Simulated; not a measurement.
**TiPd3: stress in a strained cell**

Aim: deform TiPd3 (equal xx and yy strain of +2 %) and compute stress, forces and field gradients with LAPW, PAW and all-electron datasets made for the crystal.

Computed with an electronic-structure code (DFT LDA, scalar-relativistic, unless a step's input says otherwise).

## Step 1: Starting point

Symmetry: Pm-3m, No. 221, cubic system. Conventional cell: a = 3.820 Å, b = 3.820 Å, c = 3.820 Å, α = 90.00°, β = 90.00°, γ = 90.00°. Ti (site symmetry m-3m) is surrounded by 12 Pd at 2.70 Å. Pd (site symmetry 4/mmm) is surrounded by 4 Ti at 2.70 Å and 8 Pd at 2.70 Å.

Structure file:

```
CELL_PARAMETERS angstrom
3.82000 0.00000 0.00000
0.00000 3.82000 0.00000
0.00000 0.00000 3.82000
ATOMIC_POSITIONS crystal
Ti 0.00000 0.00000 0.00000
Pd 0.00000 0.50000 0.50000
Pd 0.50000 0.00000 0.50000
Pd 0.50000 0.50000 0.00000
```

Atoms are numbered in the order of the input: Ti1, Pd2, Pd3, Pd4.

## Step 2: The deformed structure

Space group Pm-3m before, P4/mmm after.

## Step 3: LAPW, all electrons

The input, input.yaml:

```yaml
crystal:
  lattice:
    - [3.8964, 0.0, 0.0]
    - [0.0, 3.8964, 0.0]
    - [0.0, 0.0, 3.82]
  atoms:
    - { symbol: Ti, position: [0.0, 0.0, 0.0] }
    - { symbol: Pd, position: [0.0, 0.5, 0.5] }
    - { symbol: Pd, position: [0.5, 0.0, 0.5] }
    - { symbol: Pd, position: [0.5, 0.5, 0.0] }
kpoints:
  mp_grid: { grid: [11, 11, 11] }
  band_path:
    path:
      - [0.0, 0.0, 0.0]
      - [0.0, 0.5, 0.0]
      - [0.5, 0.5, 0.0]
      - [0.0, 0.0, 0.0]
      - [0.0, 0.0, 0.5]
      - [0.0, 0.5, 0.5]
      - [0.5, 0.5, 0.5]
      - [0.0, 0.0, 0.5]
      - [0.0, 0.5, 0.0]
    npoints: 5
scf:
  occupations: { method: fermi_dirac, width: 0.05 }
hamiltonian:
  xc: lda
  pseudopotentials: { kind: all_electron, lapw: { basis_error: 0.001 } }
output:
  forces: true
  stress: true
  eigenvalues: true
```

Run with:

```
$ dft run input.yaml --threads 1 --pin off --max-ram 4096MiB --backend cpu --events-out ev --progress --plain --runs-dir out
```

The log of the run, cut to the lines that bear on the results:

```text
LAPW: plane waves up to 8.442 Å⁻¹, error target 1.0e-3 eV per atom; small_component_spin mean_spin; Ti in spheres of 1.364 Å, 12 of its electrons in bands, Dirac shells []; Pd in spheres of 1.364 Å, 28 of its electrons in bands, Dirac shells []
[...]
Pseudopotentials: kind: all_electron
Pseudopotential: Ti, LAPW, valence charge 12, Koelling and Harmon's equation, gaussian nucleus
Pseudopotential: Pd, LAPW, valence charge 28, Koelling and Harmon's equation, gaussian nucleus
Functional definition: SPW92
[...]
Crystal: 4 atoms, lattice volume = 57.995 Å³
Basis set: ecut = 271.5423510114601 eV, 611 PW (Γ), exchange–correlation at level 2
Bands: 58, of which v1, the nominal top of the filled ones, is band 48 counted from 1 (47 counted from 0)
Symmetry: 16 space group operations
Space group: P4/mmm (ITA 123), of the structure as read, at distance tolerance 3.9e-5 Å
k-points: 126 of 1331
[...]
SCF iter   1: F=—  HF=-434732.592078 eV  |F-HF|=—  |Δ(HF+E_count)|=         —  Δρ=1.94e-1  dr2=5.08e1  ethr=5.29e-2  ⟨swp⟩=2.0  Hψ=45026  notcnv=0
[...]
the basis was enlarged: its passes take 530.9 KiB over the memory plan, 1 of 1 planned eigensolver slots
[...]
SCF iter  15: F=-434722.513607 eV  HF=-434722.513607 eV  |F-HF|=1.98e-9  |Δ(HF+E_count)|=   9.60e-9  Δρ=1.73e-6  dr2=1.59e-9  ethr=1.35e-10  ⟨swp⟩=2.0  Hψ=21509  notcnv=0
[...]
NSCF: frozen V_eff on 41 k-points
SCF converged after 15 iterations
Free energy (F): -434722.513607 eV
[...]
E sigma→0 (E₀):  -434722.507386 eV
Entropy (-TS):   -0.012441 eV (-3.110 meV/atom)
Fermi energy:    21.315441 eV
[...]
--- Forces (eV/Å), atoms counted from 1 ---
  atom   1  Ti     0.00000000     0.00000000     0.00000000
  atom   2  Pd     0.00000000    -0.00000000     0.00000000
  atom   3  Pd     0.00000000     0.00000000     0.00000000
  atom   4  Pd    -0.00000000     0.00000000     0.00000000
[...]
--- Stress (GPa, compression-positive) ---
       -7.118829       0.000000       0.000000
        0.000000      -7.118829       0.000000
        0.000000       0.000000      -4.370656
  P = ⅓ Tr σ = -6.2028 GPa (-62.028 kbar)
--- Band table (eV; the first three rows and the last of 126) ---
[...]
```

Run time: 3.5 min. Hardware: 1 thread of Intel Xeon Platinum 8175M at 2.50GHz (Skylake/Cascade Lake), shared host; peak memory 1.2 GiB.

This run gives: pressure -6.20 GPa; no gap.

## Step 4: PAW with frozen cores

The input, input.yaml:

```yaml
crystal:
  lattice:
    - [3.8964, 0.0, 0.0]
    - [0.0, 3.8964, 0.0]
    - [0.0, 0.0, 3.82]
  atoms:
    - { symbol: Ti, position: [0.0, 0.0, 0.0] }
    - { symbol: Pd, position: [0.0, 0.5, 0.5] }
    - { symbol: Pd, position: [0.5, 0.0, 0.5] }
    - { symbol: Pd, position: [0.5, 0.5, 0.0] }
kpoints:
  mp_grid: { grid: [11, 11, 11] }
scf:
  occupations: { method: fermi_dirac, width: 0.05 }
hamiltonian:
  xc: lda
  pseudopotentials: { kind: paw }
output:
  forces: true
  stress: true
  eigenvalues: true
  efg: { contact_densities: true }
  write_density: true
  write_potential: true
  elf: true
  volumetric_format: npy
```

Run with:

```
$ dft run input.yaml --threads 1 --pin off --max-ram 4096MiB --backend cpu --events-out ev --progress --plain --runs-dir out
```

The log of the run, cut to the lines that bear on the results:

```text
Pd: output.efg is read without spin–orbit coupling, which moves field gradients at and beside such atoms by some per cent and up to a factor of two; PAW files take it under magnetization.noncollinear and magnetization.spin_orbit
[...]
Pseudopotentials: kind: paw
Pseudopotential: Ti, paw, valence charge 12, recommended cutoff 420 eV (normal)
Pseudopotential: Pd, paw, valence charge 18, recommended cutoff 420 eV (normal)
Functional definition: SPW92
[...]
Crystal: 4 atoms, lattice volume = 57.995 Å³
Basis set: ecut = 420 eV, 1141 PW (Γ)
Bands: 40, of which v1, the nominal top of the filled ones, is band 33 counted from 1 (32 counted from 0)
Symmetry: 16 space group operations
Space group: P4/mmm (ITA 123), of the structure as read, at distance tolerance 3.9e-5 Å
k-points: 126 of 1331
[...]
--- Stress (GPa, compression-positive) ---
       -7.114031       0.000000       0.000000
        0.000000      -7.114031       0.000000
        0.000000       0.000000      -4.370659
  P = ⅓ Tr σ = -6.1996 GPa (-61.996 kbar)
--- PAW observables at the nuclei: V_zz in 10²¹ V/m², potentials from the cell's mean, atoms counted from 1 ---
  atom   1  Ti V_zz =    -0.118884   η = 0.0000   by run symmetry: allowed
            electrostatic potential = -2537.377257 V   contact ρ = 56425.935313 e/Å³
  atom   2  Pd V_zz =    -7.830349   η = 0.1306   by run symmetry: allowed
            electrostatic potential = -7254.760757 V   contact ρ = 862116.581944 e/Å³
  atom   3  Pd V_zz =    -7.830349   η = 0.1306   by run symmetry: allowed
            electrostatic potential = -7254.760757 V   contact ρ = 862116.581944 e/Å³
  atom   4  Pd V_zz =    -7.765971   η = 0.0000   by run symmetry: allowed
            electrostatic potential = -7254.825784 V   contact ρ = 862115.705899 e/Å³
--- Band table (eV; the first three rows and the last of 126) ---
[...]
```

Run time: 18 s. Hardware: 1 thread of Intel Xeon Platinum 8175M at 2.50GHz (Skylake/Cascade Lake), shared host; peak memory 0.59 GiB.

Result: pressure -6.20 GPa; no gap; Vzz Ti1 -0.12 (η = 0.00), Pd2 -7.83 (η = 0.13), Pd4 -7.77 (η = 0.00) (10²¹ V/m²).

Density in a lattice plane of the grid's cell (edges 3.90 and 3.82 Å, at 0.000 of the third edge), which holds Ti and Pd.

Ten even steps from ' ' (0.15 e/Å³) to '@' (13.95 e/Å³):
```
****++--..                              ..--++**
++==--::..                              ..::--==
::::..                                      ..::
                                                
                                                
                    ..........                  
                  ..--======--..                
                ..--++######++--..              
              ..::++##@@@@@@##++::..            
              ..--++%%@@@@@@%%++--..            
              ..::++##@@@@@@##++::..            
                ..--++######++--..              
                  ..--======--..                
                    ..........                  
                                                
                                                
::::..                                      ..::
++==--::..                              ..::--==
****++--..                              ..--++**
##**++--..                              ..--++**
```
Columns run along the first of these edges and rows up along the second, over one cell in 24 and 20 even steps from the bottom left corner. Atoms in the plane (fractional): Ti at (0.00, 0.00), Pd at (0.50, 0.50).

ELF in the same plane.

Values, 12 rows by 12 columns:
```
0.32 0.56 0.49 0.10 0.16 0.24 0.24 0.24 0.16 0.10 0.49 0.56
0.56 0.50 0.25 0.14 0.24 0.25 0.23 0.25 0.24 0.14 0.25 0.50
0.13 0.11 0.14 0.25 0.27 0.30 0.33 0.30 0.27 0.25 0.14 0.11
0.11 0.15 0.24 0.27 0.38 0.49 0.52 0.49 0.38 0.27 0.24 0.15
0.22 0.24 0.25 0.29 0.49 0.50 0.41 0.50 0.49 0.29 0.25 0.24
0.25 0.25 0.24 0.31 0.51 0.42 0.23 0.42 0.51 0.31 0.24 0.25
0.22 0.24 0.25 0.29 0.49 0.50 0.41 0.50 0.49 0.29 0.25 0.24
0.11 0.15 0.24 0.27 0.38 0.49 0.52 0.49 0.38 0.27 0.24 0.15
0.13 0.11 0.14 0.25 0.27 0.30 0.33 0.30 0.27 0.25 0.14 0.11
0.56 0.50 0.25 0.14 0.24 0.25 0.23 0.25 0.24 0.14 0.25 0.50
0.32 0.56 0.49 0.10 0.16 0.24 0.24 0.24 0.16 0.10 0.49 0.56
0.00 0.34 0.55 0.11 0.12 0.22 0.24 0.22 0.12 0.11 0.55 0.34
```
Columns run along the first of these edges and rows up along the second, over one cell in 12 and 12 even steps from the bottom left corner. Atoms in the plane (fractional): Ti at (0.00, 0.00), Pd at (0.50, 0.50).

Both are smooth fields of the valence electrons: close to the nuclei they are not physical.

## Step 5: All-electron PAW on datasets made for the crystal

input.yaml, as its differences from that of step 4:

```diff
@@ -16,3 +16,3 @@
   xc: lda
-  pseudopotentials: { kind: paw }
+  pseudopotentials: { kind: all_electron, datasets: crystal }
 output:
@@ -22,5 +22 @@
   efg: { contact_densities: true }
-  write_density: true
-  write_potential: true
-  elf: true
-  volumetric_format: npy
```

Run with:

```
$ dft run input.yaml --threads 1 --pin off --max-ram 4096MiB --backend cpu --events-out ev --progress --plain --runs-dir out
```

The log of the run, cut to the lines that bear on the results:

```text
[...]
band count auto-derived: 25 (N_el = 34.0; filled up to band 17; 21 by the electrons, moments and atoms)
Pd: output.efg is read without spin–orbit coupling, which moves field gradients at and beside such atoms by some per cent and up to a factor of two; PAW files take it under magnetization.noncollinear and magnetization.spin_orbit
[...]
Pseudopotentials: kind: all_electron
Pseudopotential: Ti, paw, valence charge 12, recommended cutoff 280 eV (normal), Koelling and Harmon's equation, gaussian nucleus
Pseudopotential: Pd, paw, valence charge 18, recommended cutoff 280 eV (normal), Koelling and Harmon's equation, gaussian nucleus
Functional definition: SPW92
[...]
Crystal: 4 atoms, lattice volume = 57.995 Å³
Basis set: ecut = 280 eV, 619 PW (Γ)
Bands: 25, of which v1, the nominal top of the filled ones, is band 17 counted from 1 (16 counted from 0)
[...]
        0.000000      -7.119368       0.000000
        0.000000       0.000000      -4.371649
  P = ⅓ Tr σ = -6.2035 GPa (-62.035 kbar)
  It holds what live shells' own plane waves past their cutoff add
--- PAW observables at the nuclei: V_zz in 10²¹ V/m², potentials from the cell's mean, atoms counted from 1 ---
  atom   1  Ti V_zz =    -0.122171   η = 0.0000   by run symmetry: allowed
            electrostatic potential = -2534.308048 V   contact ρ = 56472.477916 e/Å³
  atom   2  Pd V_zz =    -7.799089   η = 0.1317   by run symmetry: allowed
            electrostatic potential = -7250.722915 V   contact ρ = 862107.048498 e/Å³
  atom   3  Pd V_zz =    -7.799089   η = 0.1317   by run symmetry: allowed
            electrostatic potential = -7250.722915 V   contact ρ = 862107.048494 e/Å³
  atom   4  Pd V_zz =    -7.742011   η = 0.0000   by run symmetry: allowed
            electrostatic potential = -7250.785368 V   contact ρ = 862106.149539 e/Å³
--- Band table (eV; the first three rows and the last of 126) ---
[... band rows left out ...]
[...]
```

Run time: 60 s. Hardware: 1 thread of Intel Xeon Platinum 8175M at 2.50GHz (Skylake/Cascade Lake), shared host; peak memory 1.2 GiB.

In short: pressure -6.20 GPa; no gap; Vzz Ti1 -0.12 (η = 0.00), Pd2 -7.80 (η = 0.13), Pd4 -7.74 (η = 0.00) (10²¹ V/m²).

## Step 6: Side by side

Stress (GPa, compression positive):

| method | xx | yy | zz | yz | xz | xy |
| --- | --- | --- | --- | --- | --- | --- |
| LAPW | -7.12 | -7.12 | -4.37 | 0.00 | 0.00 | 0.00 |
| PAW | -7.11 | -7.11 | -4.37 | 0.00 | 0.00 | 0.00 |
| crystal datasets | -7.12 | -7.12 | -4.37 | 0.00 | 0.00 | 0.00 |

| method | pressure (GPa) | Vzz Ti1 (10²¹ V/m²) | Vzz Pd2 (10²¹ V/m²) | Vzz Pd4 (10²¹ V/m²) | SCF cycles, by the record's count |
| --- | --- | --- | --- | --- | --- |
| LAPW | -6.20 | – | – | – | 15 |
| PAW | -6.20 | -0.12 | -7.83 | -7.77 | 6 |
| crystal datasets | -6.20 | -0.12 | -7.80 | -7.74 | 10 |

## Step 7: What came out

| quantity | value |
| --- | --- |
| pressure | LAPW -6.20, PAW -6.20, crystal datasets -6.20 GPa |
| largest shear or deviatoric stress (LAPW) | 1.83 GPa |

What this shows: The largest part of the stress beyond the pressure is 1.83 GPa in size, in the zz component; the atoms are carried along and not relaxed. No run of the undeformed cell stands beside it, so pressure and stress hold what the given cell had before the change, as far as its symmetry allows. PAW: stress within 0.01 GPa of LAPW. Crystal datasets: stress within 0.01 GPa of LAPW.
